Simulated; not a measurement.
# Si: symmetry broken, then relaxed, part 2 of 2

The task, for Si: break the symmetry and see whether a relaxation comes back and disturb the structure and relax it again.

DFT PBE, scalar-relativistic, plane waves, PAW. The steps go on from the part before.

### Step 9. Relaxation of the disturbed structure

The input, input.yaml:

```yaml
crystal:
  lattice:
    - [4.6755196601, 2.3872745567, 1.857183033]
    - [-4.8108453062, 2.7672420913, 1.6469168184]
    - [0.2613987145, -5.4777505041, 2.2189185067]
  atoms:
    - { symbol: Si, position: [0.0197037397, 0.7163342037, 0.5200860708] }
    - { symbol: Si, position: [0.9804429701, 0.2791061344, 0.4768028762] }
    - { symbol: Si, position: [0.7160850906, 0.7128499403, 0.7113265001] }
    - { symbol: Si, position: [0.2867751193, 0.482513537, 0.9848779105] }
    - { symbol: Si, position: [0.4761132316, 0.9797328709, 0.2816533246] }
    - { symbol: Si, position: [0.7169665708, 0.5230814884, 0.0216696488] }
    - { symbol: Si, position: [0.2842781649, 0.2873016447, 0.287405586] }
    - { symbol: Si, position: [0.5196351131, 0.0190801805, 0.7161780829] }
basis:
  ecutwfc: 420
kpoints:
  mp_grid: { grid: [6, 6, 6] }
hamiltonian:
  xc: pbe
scf:
  occupations: { method: gaussian, width: 0.15 }
output:
  forces: true
  stress: true
  eigenvalues: true
relax:
  adjacent_minimum: "off"
  f_tol: 0.01
  max_steps: 80
  cell: { stress_tol: 0.1 }
```

Launch:

```sh
> dft run input.yaml --threads 2 --pin off --max-ram 5120MiB --backend cpu --events-out ev --progress --plain --runs-dir out
```

What it wrote:

```text
Warning: RAYON_NUM_THREADS=2 ignored (pool sized by the plan → 2); use --threads N
Engine: dft, x86_64-unknown-linux-gnu
Pseudopotentials: kind: paw
Pseudopotential: Si, paw, valence charge 4, recommended cutoff 420 eV (normal), Si.paw
Functional definition: PBE
  parameter kappa = 0.804
  parameter beta = 0.06672455060314922
  exchange = pbe_x(kappa = kappa, mu = beta*pi^2/3)
  correlation = pbe_c(beta = beta)
Crystal: 8 atoms, lattice volume = 144.999 Å³
Basis set: ecut = 420 eV, 2837 PW (Γ), exchange–correlation on 80×80×80 points (8 copies of the dense FFT grid, shifted against one another)
Bands: 24, of which v1, the nominal top of the filled ones, is band 16 counted from 1 (15 counted from 0)
Symmetry: 1 space group operations
Space group: P1 (ITA 1), of the structure as read, at distance tolerance 5.3e-5 Å
k-points: 112 of 216 (time reversal used)
Non-local potential: Si, projectors of the file, l = 0: 2, l = 1: 2, l = 2: 2
PAW form: soft (Blöchl's): semilocal exchange-correlation on the pseudo side does not see the compensation charge
PAW one-centre angular grid: Si, 110 points (default); XC on 64 Gauss nodes
Initial density: superposition of atomic densities (neutral atoms: chi_scale 0, normalization atom), corrected by the library's trained network
Initial wavefunctions: pseudopotential atomic-orbital guess
Functional: x = pbe(κ = 0.804, μ = 0.2195149727645171), c = pbe(β = 0.06672455060314922)
SCF iter   1: F=—  HF=-5084.338773 eV  |F-HF|=—  |Δ(HF+E_count)|=         —  Δρ=2.53e-3  dr2=1.04e-2  ethr=1.77e-3  ⟨swp⟩=6.8  Hψ=15523  notcnv=0
preconditioner: auto → Kerker (q_TF=auto, 2.121 Å⁻¹)  [metal: Δε(μ)=0.044 eV  Ē_g=7.722 eV  σ=0.150 eV  W_gap=0.16  n_scr=18 (ndim 8)  ℏωp=17.4 eV  f_vac=0.000  D(μ)=0.92/eV (n_scr^D=0)]
SCF iter   2: F=—  HF=-5084.339172 eV  |F-HF|=—  |Δ(HF+E_count)|=   3.99e-4  Δρ=1.53e-3  dr2=4.09e-3  ethr=3.26e-5  ⟨swp⟩=1.6  Hψ=3824  notcnv=0
SCF iter   3: F=—  HF=-5084.338881 eV  |F-HF|=—  |Δ(HF+E_count)|=   2.92e-4  Δρ=1.96e-4  dr2=5.46e-5  ethr=1.28e-5  ⟨swp⟩=2.7  Hψ=4108  notcnv=0
SCF iter   4: F=—  HF=-5084.338855 eV  |F-HF|=—  |Δ(HF+E_count)|=   2.53e-5  Δρ=8.03e-5  dr2=1.00e-5  ethr=1.71e-7  ⟨swp⟩=2.2  Hψ=4143  notcnv=0
SCF iter   5: F=—  HF=-5084.338858 eV  |F-HF|=—  |Δ(HF+E_count)|=   3.00e-6  Δρ=3.46e-5  dr2=1.95e-6  ethr=3.13e-8  ⟨swp⟩=1.0  Hψ=2431  notcnv=0
SCF iter   6: F=—  HF=-5084.338859 eV  |F-HF|=—  |Δ(HF+E_count)|=   5.82e-7  Δρ=7.12e-6  dr2=1.29e-7  ethr=6.08e-9  ⟨swp⟩=2.0  Hψ=4225  notcnv=0
SCF iter   7: F=-5084.338859 eV  HF=-5084.338859 eV  |F-HF|=5.65e-9  |Δ(HF+E_count)|=   2.01e-8  Δρ=1.69e-6  dr2=1.06e-8  ethr=3.13e-10  ⟨swp⟩=9.0  Hψ=11810  notcnv=0
SCF 1 converged in 7 iterations: F = -5084.338859 eV  dr2 = 1.06e-8
relax step   1: F+E_penalty+E_count = -5084.33885901 eV  Δ(F+E_penalty+E_count) = +0.000e0 eV  max|allowed force component| = 1.053e0 eV/Å  Δτ_max = 0.0000 Å  P = +2.105 GPa  Ω = 144.999 Å³  (7 SCF iters, dr2 threshold 1.00e-7 eV, accepted)
Crystal: 8 atoms, lattice volume = 145.199 Å³
Basis set: ecut = 420 eV, 2861 PW (Γ), exchange–correlation on 80×80×80 points (8 copies of the dense FFT grid, shifted against one another)
Initial density: handed on by an earlier stage of this run
Initial wavefunctions: those handed on with the density
iter 1 solved again at ethr=2.11e-4 eV; its pass at ethr=3.10e-3 eV (dr2=6.76e-2 eV) is discarded
SCF iter   1: F=—  HF=-5085.089233 eV  |F-HF|=—  |Δ(HF+E_count)|=         —  Δρ=6.23e-3  dr2=7.19e-2  ethr=2.11e-4  ⟨swp⟩=1.1  Hψ=17464  notcnv=0
preconditioner: auto → Kerker (q_TF=auto, 2.120 Å⁻¹)  [metal: Δε(μ)=0.059 eV  Ē_g=7.752 eV  σ=0.150 eV  W_gap=0.22  n_scr=18 (ndim 8)  ℏωp=17.4 eV  f_vac=0.000  D(μ)=0.40/eV (n_scr^D=0)]
SCF iter   2: F=—  HF=-5085.073183 eV  |F-HF|=—  |Δ(HF+E_count)|=   1.60e-2  Δρ=3.65e-3  dr2=2.50e-2  ethr=2.11e-4  ⟨swp⟩=1.0  Hψ=2688  notcnv=0
SCF iter   3: F=—  HF=-5085.065329 eV  |F-HF|=—  |Δ(HF+E_count)|=   7.85e-3  Δρ=3.48e-4  dr2=1.64e-4  ethr=7.81e-5  ⟨swp⟩=2.5  Hψ=4202  notcnv=0
SCF iter   4: F=—  HF=-5085.065316 eV  |F-HF|=—  |Δ(HF+E_count)|=   1.30e-5  Δρ=8.12e-5  dr2=1.38e-5  ethr=5.11e-7  ⟨swp⟩=2.1  Hψ=4466  notcnv=0
SCF iter   5: F=-5085.065315 eV  HF=-5085.065315 eV  |F-HF|=9.14e-8  |Δ(HF+E_count)|=   1.80e-6  Δρ=1.35e-5  dr2=2.84e-7  ethr=2.50e-9  ⟨swp⟩=5.7  Hψ=15452  notcnv=0
SCF 2 converged in 5 iterations: F = -5085.065315 eV  dr2 = 2.84e-7
relax step   2: F+E_penalty+E_count = -5085.06531463 eV  Δ(F+E_penalty+E_count) = -7.265e-1 eV  max|allowed force component| = 5.810e-1 eV/Å  Δτ_max = 0.0324 Å  P = +0.595 GPa  Ω = 145.199 Å³  energy of the carried Pulay correction = -2.970e-5 eV  (5 SCF iters, dr2 threshold 8.00e-7 eV, accepted)
Crystal: 8 atoms, lattice volume = 145.594 Å³
Basis set: ecut = 420 eV, 2863 PW (Γ), exchange–correlation on 80×80×80 points (8 copies of the dense FFT grid, shifted against one another)
iter 1 solved again at ethr=1.11e-4 eV; its pass at ethr=3.10e-3 eV (dr2=3.54e-2 eV) is discarded
SCF iter   1: F=—  HF=-5085.214245 eV  |F-HF|=—  |Δ(HF+E_count)|=         —  Δρ=4.79e-3  dr2=3.65e-2  ethr=1.11e-4  ⟨swp⟩=1.0  Hψ=16921  notcnv=0
preconditioner: auto → Resta (q_TF=auto, 2.119 Å⁻¹)  ε∞=6.0  [insulator: Δε(μ)=0.184 eV  Ē_g=7.749 eV  σ=0.150 eV  W_gap=0.58  n_scr=18 (ndim 8)  ℏωp=17.4 eV  f_vac=0.000  D(μ)=0.20/eV (n_scr^D=0)  ε∞_Penn≈6.0]
SCF iter   2: F=—  HF=-5085.205894 eV  |F-HF|=—  |Δ(HF+E_count)|=   8.35e-3  Δρ=2.63e-3  dr2=1.04e-2  ethr=1.11e-4  ⟨swp⟩=1.0  Hψ=2688  notcnv=0
SCF iter   3: F=—  HF=-5085.203165 eV  |F-HF|=—  |Δ(HF+E_count)|=   2.73e-3  Δρ=2.15e-4  dr2=7.10e-5  ethr=3.24e-5  ⟨swp⟩=2.6  Hψ=4465  notcnv=0
SCF iter   4: F=—  HF=-5085.203112 eV  |F-HF|=—  |Δ(HF+E_count)|=   5.21e-5  Δρ=4.93e-5  dr2=3.98e-6  ethr=2.22e-7  ⟨swp⟩=2.4  Hψ=4452  notcnv=0
SCF iter   5: F=-5085.203113 eV  HF=-5085.203113 eV  |F-HF|=3.28e-8  |Δ(HF+E_count)|=   5.40e-7  Δρ=9.02e-6  dr2=1.37e-7  ethr=2.50e-9  ⟨swp⟩=7.0  Hψ=13555  notcnv=0
SCF 3 converged in 5 iterations: F = -5085.203113 eV  dr2 = 1.37e-7
relax step   3: F+E_penalty+E_count = -5085.20311306 eV  Δ(F+E_penalty+E_count) = -1.378e-1 eV  max|allowed force component| = 4.109e-2 eV/Å  Δτ_max = 0.0437 Å  P = +0.062 GPa  Ω = 145.594 Å³  energy of the carried Pulay correction = -8.834e-5 eV  (5 SCF iters, dr2 threshold 8.00e-7 eV, accepted)
Crystal: 8 atoms, lattice volume = 145.730 Å³
Basis set: ecut = 420 eV, 2875 PW (Γ), exchange–correlation on 80×80×80 points (8 copies of the dense FFT grid, shifted against one another)
iter 1 solved again at ethr=1.29e-6 eV; its pass at ethr=3.10e-3 eV (dr2=4.14e-4 eV) is discarded
SCF iter   1: F=—  HF=-5085.205559 eV  |F-HF|=—  |Δ(HF+E_count)|=         —  Δρ=5.95e-4  dr2=5.10e-4  ethr=1.29e-6  ⟨swp⟩=2.9  Hψ=16666  notcnv=0
preconditioner: auto → Resta (q_TF=auto, 2.119 Å⁻¹)  ε∞=6.0  [insulator: Δε(μ)=0.226 eV  Ē_g=7.746 eV  σ=0.150 eV  W_gap=0.65  n_scr=18 (ndim 8)  ℏωp=17.4 eV  f_vac=0.000  D(μ)=0.19/eV (n_scr^D=0)  ε∞_Penn≈6.0]
SCF iter   2: F=—  HF=-5085.205435 eV  |F-HF|=—  |Δ(HF+E_count)|=   1.24e-4  Δρ=3.35e-4  dr2=1.45e-4  ethr=1.29e-6  ⟨swp⟩=1.0  Hψ=2688  notcnv=0
SCF iter   3: F=—  HF=-5085.205413 eV  |F-HF|=—  |Δ(HF+E_count)|=   2.22e-5  Δρ=3.26e-5  dr2=1.29e-6  ethr=4.52e-7  ⟨swp⟩=2.0  Hψ=4438  notcnv=0
SCF iter   4: F=-5085.205413 eV  HF=-5085.205413 eV  |F-HF|=1.94e-8  |Δ(HF+E_count)|=   1.98e-7  Δρ=7.47e-6  dr2=6.95e-8  ethr=2.50e-9  ⟨swp⟩=6.1  Hψ=12343  notcnv=0
SCF 4 converged in 4 iterations: F = -5085.205413 eV  dr2 = 6.95e-8
relax step   4: F+E_penalty+E_count = -5085.20541281 eV  Δ(F+E_penalty+E_count) = -2.300e-3 eV  max|allowed force component| = 1.432e-2 eV/Å  Δτ_max = 0.0096 Å  P = -0.005 GPa  Ω = 145.730 Å³  energy of the carried Pulay correction = -1.084e-4 eV  (4 SCF iters, dr2 threshold 8.00e-7 eV, accepted)
Crystal: 8 atoms, lattice volume = 145.742 Å³
iter 1 solved again at ethr=2.10e-8 eV; its pass at ethr=3.10e-3 eV (dr2=6.73e-6 eV) is discarded
SCF iter   1: F=—  HF=-5085.205491 eV  |F-HF|=—  |Δ(HF+E_count)|=         —  Δρ=6.42e-5  dr2=8.08e-6  ethr=2.10e-8  ⟨swp⟩=3.0  Hψ=15939  notcnv=0
preconditioner: auto → Resta (q_TF=auto, 2.119 Å⁻¹)  ε∞=6.0  [insulator: Δε(μ)=0.226 eV  Ē_g=7.747 eV  σ=0.150 eV  W_gap=0.65  n_scr=18 (ndim 8)  ℏωp=17.4 eV  f_vac=0.000  D(μ)=0.19/eV (n_scr^D=0)  ε∞_Penn≈6.0]
SCF iter   2: F=—  HF=-5085.205441 eV  |F-HF|=—  |Δ(HF+E_count)|=   5.03e-5  Δρ=3.36e-5  dr2=1.78e-6  ethr=2.10e-8  ⟨swp⟩=2.2  Hψ=3976  notcnv=0
SCF iter   3: F=—  HF=-5085.205440 eV  |F-HF|=—  |Δ(HF+E_count)|=   3.17e-7  Δρ=4.60e-6  dr2=2.40e-8  ethr=5.55e-9  ⟨swp⟩=2.7  Hψ=4352  notcnv=0
SCF iter   4: F=-5085.205440 eV  HF=-5085.205440 eV  |F-HF|=1.08e-10  |Δ(HF+E_count)|=   4.71e-9  Δρ=5.32e-7  dr2=4.27e-10  ethr=4.00e-11  ⟨swp⟩=4.2  Hψ=8806  notcnv=0
SCF 5 converged in 4 iterations: F = -5085.205440 eV  dr2 = 4.27e-10
relax step   5: F+E_penalty+E_count = -5085.20544044 eV  Δ(F+E_penalty+E_count) = -2.763e-5 eV  max|allowed force component| = 1.274e-3 eV/Å  Δτ_max = 0.0012 Å  P = +0.001 GPa  Ω = 145.742 Å³  energy of the carried Pulay correction = -1.102e-4 eV  (4 SCF iters, dr2 threshold 1.28e-8 eV, accepted)
Initial wavefunctions: pseudopotential atomic-orbital guess (no wavefunctions were taken with the density)
iter 1 solved again at ethr=1.31e-7 eV; its pass at ethr=3.10e-3 eV (dr2=4.18e-5 eV) is discarded
SCF iter   1: F=—  HF=-5085.207916 eV  |F-HF|=—  |Δ(HF+E_count)|=         —  Δρ=8.19e-5  dr2=8.44e-7  ethr=1.31e-7  ⟨swp⟩=3.1  Hψ=23159  notcnv=0
SCF iter   2: F=—  HF=-5085.207879 eV  |F-HF|=—  |Δ(HF+E_count)|=   3.77e-5  Δρ=4.32e-5  dr2=2.39e-7  ethr=2.64e-9  ⟨swp⟩=2.0  Hψ=4383  notcnv=0
SCF iter   3: F=—  HF=-5085.207883 eV  |F-HF|=—  |Δ(HF+E_count)|=   4.09e-6  Δρ=9.01e-7  dr2=5.53e-10  ethr=7.46e-10  ⟨swp⟩=2.0  Hψ=4481  notcnv=0
SCF iter   4: F=-5085.207883 eV  HF=-5085.207883 eV  |F-HF|=4.55e-11  |Δ(HF+E_count)|=  6.69e-10  Δρ=2.96e-7  dr2=6.48e-11  ethr=1.00e-12  ⟨swp⟩=5.8  Hψ=11147  notcnv=0
SCF 6 converged in 4 iterations: F = -5085.207883 eV  dr2 = 6.48e-11
relax step   6: F+E_penalty+E_count = -5085.20788267 eV  Δ(F+E_penalty+E_count) = -2.442e-3 eV  max|allowed force component| = 1.550e-3 eV/Å  Δτ_max = 0.0000 Å  P = +0.022 GPa  Ω = 145.742 Å³  stress off target by 6.13e-2 GPa  SCF on the basis re-selected at this cell (its energy is not comparable with the rows above)  (4 SCF iters)
basis re-selected at this cell: Δ(F+E_penalty+E_count) = -2.442e-3 eV, ΔP = +0.021 GPa vs the last step (what re-selecting the basis moved, of the pressure what is left beyond the Pulay correction that the steps carried, after the strain that the cell walked since its last selection, with what the two solves' SCF thresholds leave and, on support functions, any second-order correction that the steps lacked; it is no measure of the basis error at this ecutwfc). This SCF's stress stands 6.13e-2 GPa from its target on what of the cell is left free (relax.cell.stress_tol is 1.00e-1 GPa) and its largest allowed force component is 1.55e-3 eV/Å (relax.f_tol is 1.00e-2 eV/Å): within both
SCF converged after 4 iterations
Free energy (F): -5085.207883 eV
Harris-Foulkes:  -5085.207883 eV  (|F-HF|=4.55e-11)
Internal energy: -5085.205720 eV  (E = F + TS)
E sigma→0 (E₀):  -5085.206802 eV
Entropy (-TS):   -0.002162 eV (-0.270 meV/atom)
Fermi energy:    7.519121 eV
--- Per-component energies (eV) ---
  E_band       = 70.499057
  E_kinetic    = 321.324053
  E_local      = -142.192692  (includes V_loc(G=0)·N_el)
  E_nonlocal   = 206.189274
  E_hartree    = 39.159178
  E_xc         = -441.598478
  E_vxc        = -374.215218  (∫ρ·V_xc dr)
  E_paw        = -4101.272747  (= ΣΔE_a)
  E_vpaw       = -18.924742  (= ΣTr[D̂ρ^β])
  E_aug_tail   = 0.000049  (compensation charges beyond the density's cutoff)
  E_ewald      = -966.814357
  E_smearing   = -0.002162  (= −TS)
  E_closure    = -0.000000  (closes the sum)
  Σ components = -5085.207883   (vs F -5085.207883, Δ=0.00e0)
--- Forces (eV/Å), atoms counted from 1 ---
  atom   1  Si    -0.00005014     0.00006127    -0.00078234
  atom   2  Si     0.00051942    -0.00040698     0.00080945
  atom   3  Si    -0.00026450    -0.00018071    -0.00154999
  atom   4  Si     0.00088914     0.00058522     0.00067268
  atom   5  Si    -0.00007698    -0.00062101     0.00087223
  atom   6  Si    -0.00109260    -0.00018844    -0.00073484
  atom   7  Si     0.00005741     0.00017855     0.00147165
  atom   8  Si     0.00001823     0.00057212    -0.00075884
  max |Σ_I F_I| component: 3.42e-8 eV/Å
--- Stress (GPa, compression-positive) ---
        0.013304       0.018034      -0.002204
        0.018034       0.038128       0.028672
       -0.002204       0.028672       0.013886
  P = ⅓ Tr σ = 0.0218 GPa (0.218 kbar)
--- Band table (eV; the first three rows and the last of 112) ---
  k-point 0: bands = ["-5.1662", "-0.7784", "-0.3541", "-0.3520", "-0.1204", "1.0448", "1.0460", "1.1502", "2.6629", "2.6636", "3.2045", "3.5071", "3.5080", "6.1533", "6.1572", "6.7127", "9.2732", "9.4889", "9.4950", "11.5196", "11.5224", "12.1054", "12.3831", "12.3851"]
  k-point 1: bands = ["-4.9995", "-1.2511", "-0.9054", "-0.5078", "-0.2333", "0.9190", "1.2237", "1.7662", "2.4448", "3.0350", "3.7969", "4.0460", "4.4670", "5.4994", "5.6815", "6.4844", "9.5211", "10.0573", "10.1172", "10.5103", "10.7498", "11.1435", "11.8350", "12.3364"]
  k-point 2: bands = ["-4.5166", "-2.4331", "-1.2731", "-0.8177", "-0.3760", "0.6389", "1.7164", "2.5884", "2.7080", "4.0354", "4.1754", "4.6915", "5.1128", "5.3570", "6.0171", "6.5038", "8.3914", "8.8907", "9.5065", "10.0751", "10.3466", "10.6463", "11.4903", "11.5706"]
  k-point 111: bands = ["-2.7369", "-2.7342", "-2.5027", "-1.7281", "-1.2276", "-1.2257", "3.3413", "4.1733", "4.1742", "4.2190", "4.6161", "4.6167", "5.1301", "5.4923", "7.6872", "7.6904", "9.1872", "9.9501", "10.2105", "10.2155", "10.3062", "10.3733", "10.3776", "10.6434"]
--- Relaxed structure (5 steps of the walk, 5 accepted, 1 SCFs on fresh bases) ---
  F+E_penalty+E_count = -5085.20788267 eV   max|allowed force component| = 1.550e-3 eV/Å   (the final SCF, on the basis selected at the relaxed cell)
  cell:  # Å, volume = 145.7420 Å³
    - [4.721191443724734, 2.7243494958975583, 1.8873532427371096]
    - [-4.721658654644539, 2.7253322298276066, 1.8869536348603846]
    - [0.0006586385571939399, -5.450887174196647, 1.8890837959045697]
  atoms:
    - { symbol: Si, position: [0.019855571989038368, 0.7180335465140004, 0.5216661742889347] }
    - { symbol: Si, position: [0.980143350752167, 0.2819969595052701, 0.47833308132401675] }
    - { symbol: Si, position: [0.7139637311636401, 0.7139914582695654, 0.7139426245786563] }
    - { symbol: Si, position: [0.28191065694777484, 0.47822117600729375, 0.9801472200107437] }
    - { symbol: Si, position: [0.4782307427938791, 0.9801056598940142, 0.2819394864086309] }
    - { symbol: Si, position: [0.7180828201606897, 0.5217640227500223, 0.019852900864177125] }
    - { symbol: Si, position: [0.28604031637061816, 0.28600177247115766, 0.28606457463793855] }
    - { symbol: Si, position: [0.5217728099221923, 0.019885404488676484, 0.7180539377869019] }
```

It took 83 s on 2 threads of Intel Xeon Platinum 8559C (Emerald Rapids), shared host; peak memory 0.68 GiB.

Relaxation path:

```
step  energy from step 1 (eV/cell)  largest force component (eV/Å)  pressure (GPa)  volume (Å³)
   1                        0.0000                          1.0535            2.11       145.00
   2                       -0.7265                          0.5810            0.59       145.20
   3                       -0.8643                          0.0411            0.06       145.59
   4                       -0.8666                          0.0143           -0.01       145.73
   5                       -0.8666                          0.0013            0.00       145.74
   6                       -0.8690                          0.0015            0.02       145.74
```

Step 1 is the start. Step 6 repeats the geometry before it on a plane-wave basis chosen anew for that cell, so its energy need not be comparable with the rows above.

|  | before | after | change |
| --- | --- | --- | --- |
| a (Å) | 5.569 | 5.768 | +3.6 % |
| b (Å) | 5.789 | 5.769 | -0.3 % |
| c (Å) | 5.916 | 5.769 | -2.5 % |
| α (°) | 111.88 | 109.84 | -1.8 % |
| β (°) | 103.58 | 109.82 | +6.0 % |
| γ (°) | 113.45 | 109.86 | -3.2 % |
| volume (Å³/atom) | 18.12 | 18.22 | +0.5 % |
| shortest distance (Å) | 2.233 | 2.363 | +5.8 % |
| space group (0.01 Å) | P1 | R-3 | changed |

### Step 10. Variant: occupations.method fermi_dirac, occupations.width 0.2, accuracy low

The input, input.yaml:

```yaml
crystal:
  lattice:
    - [4.7211914437, 2.7243494959, 1.8873532427]
    - [-4.7216586546, 2.7253322298, 1.8869536349]
    - [0.0006586386, -5.4508871742, 1.8890837959]
  atoms:
    - { symbol: Si, position: [0.019855572, 0.7180335465, 0.5216661743] }
    - { symbol: Si, position: [0.9801433508, 0.2819969595, 0.4783330813] }
    - { symbol: Si, position: [0.7139637312, 0.7139914583, 0.7139426246] }
    - { symbol: Si, position: [0.2819106569, 0.478221176, 0.98014722] }
    - { symbol: Si, position: [0.4782307428, 0.9801056599, 0.2819394864] }
    - { symbol: Si, position: [0.7180828202, 0.5217640228, 0.0198529009] }
    - { symbol: Si, position: [0.2860403164, 0.2860017725, 0.2860645746] }
    - { symbol: Si, position: [0.5217728099, 0.0198854045, 0.7180539378] }
basis:
  ecutwfc: 420
kpoints:
  mp_grid: { grid: [6, 6, 6] }
hamiltonian:
  xc: pbe
scf:
  occupations: { method: fermi_dirac, width: 0.2 }
output:
  forces: true
  eigenvalues: true
  stress: true
accuracy: low
```

Launch:

```sh
> dft run input.yaml --threads 2 --pin off --max-ram 5120MiB --backend cpu --events-out ev --progress --plain --runs-dir out
```

What it wrote (excerpt; [...] marks lines left out):

```text
Warning: RAYON_NUM_THREADS=2 ignored (pool sized by the plan → 2); use --threads N
band count auto-derived: 25 (N_el = 32.0; filled up to band 16; 24 by the electrons, moments and atoms)
[...]
[... 3 set-up lines as earlier in the session ...]
[...]
Crystal: 8 atoms, lattice volume = 145.742 Å³
Basis set: ecut = 420 eV, 2875 PW (Γ), exchange–correlation on 80×80×80 points (8 copies of the dense FFT grid, shifted against one another)
Bands: 25, of which v1, the nominal top of the filled ones, is band 16 counted from 1 (15 counted from 0)
[... 2 set-up lines as earlier in the session ...]
k-points: 112 of 216 (time reversal used)
[...]
SCF converged after 6 iterations
Free energy (F): -5085.244372 eV
[...]
E sigma→0 (E₀):  -5085.187652 eV
Entropy (-TS):   -0.113440 eV (-14.180 meV/atom)
Fermi energy:    7.453601 eV
[...]
--- Forces (eV/Å), atoms counted from 1 ---
  atom   1  Si    -0.03554516     0.03366484     0.01695303
  atom   2  Si     0.03600343    -0.03400311    -0.01692440
  atom   3  Si    -0.00037161    -0.00017920     0.01266219
  atom   4  Si    -0.04610066    -0.01323692    -0.01737129
  atom   5  Si     0.01120472     0.04708685    -0.01738517
  atom   6  Si     0.04590016     0.01362774     0.01730935
  atom   7  Si     0.00017314     0.00017461    -0.01273850
  atom   8  Si    -0.01126434    -0.04713488     0.01749483
[...]
--- Stress (GPa, compression-positive) ---
        0.072289       0.016590      -0.001905
        0.016590       0.095395       0.027139
       -0.001905       0.027139      -0.043557
  P = ⅓ Tr σ = 0.0414 GPa (0.414 kbar)
--- Band table (eV; the first three rows and the last of 112) ---
[... band rows left out ...]
[...]
```

It took 9.6 s on 2 threads of Intel Xeon Platinum 8559C (Emerald Rapids), shared host; peak memory 0.64 GiB.

| run | ending | energy change | pressure (GPa) | gap (eV) | force (eV/Å) | cycles | time |
| --- | --- | --- | --- | --- | --- | --- | --- |
| step 9 | converged | 0 | 0.0 | 0.00 | 0.00 | - | 83 s |
| variant | converged | +2.4 meV/atom (σ→0) | 0.0 | 0.00 | 0.05 | 6 | 9.6 s |

Changing the smearing and accuracy level moves the energy by +2.4 meV/atom (σ→0 values), and the largest force goes from 0.00 to 0.05 eV/Å.

### Step 11. What came out

What follows sums up all 2 parts. Changes of volume or cell count from the first structure of part 1.

```
                                                                                              quantity                                                         value
                                       cost of the disturbance (symmetry broken, then relaxed, step 3)                                                251.5 meV/atom
                     end of the relaxation, from the reference (symmetry broken, then relaxed, step 3)                                               +132.8 meV/atom
                                             final space group (symmetry broken, then relaxed, step 3)                         P-1 (tolerance 0.05 Å; reference R-3)
                                       cost of the disturbance (symmetry broken, then relaxed, step 7)                                                108.6 meV/atom
                     end of the relaxation, from the reference (symmetry broken, then relaxed, step 7)                                                 -0.0 meV/atom
                                             final space group (symmetry broken, then relaxed, step 7)                         R-3 (tolerance 0.05 Å; reference R-3)
                                                 volume change (symmetry broken, then relaxed, step 7)                                                       -0.04 %
                         step 5, run with scf.algorithm density_mixing, chi_scale 0.3 (against step 4)                                                  0.0 meV/atom
step 10, run with occupations.method fermi_dirac, occupations.width 0.2, accuracy low (against step 9)  +2.4 meV/atom; the largest force goes from 0.00 to 0.05 eV/Å
```

What this shows: Symmetry broken, then relaxed, step 3: it ends 132.8 meV/atom above the reference, since the strained cell was held fixed. Symmetry broken, then relaxed, step 7: it comes back to the reference (within 1.5 meV/atom), so the structure resists this disturbance.
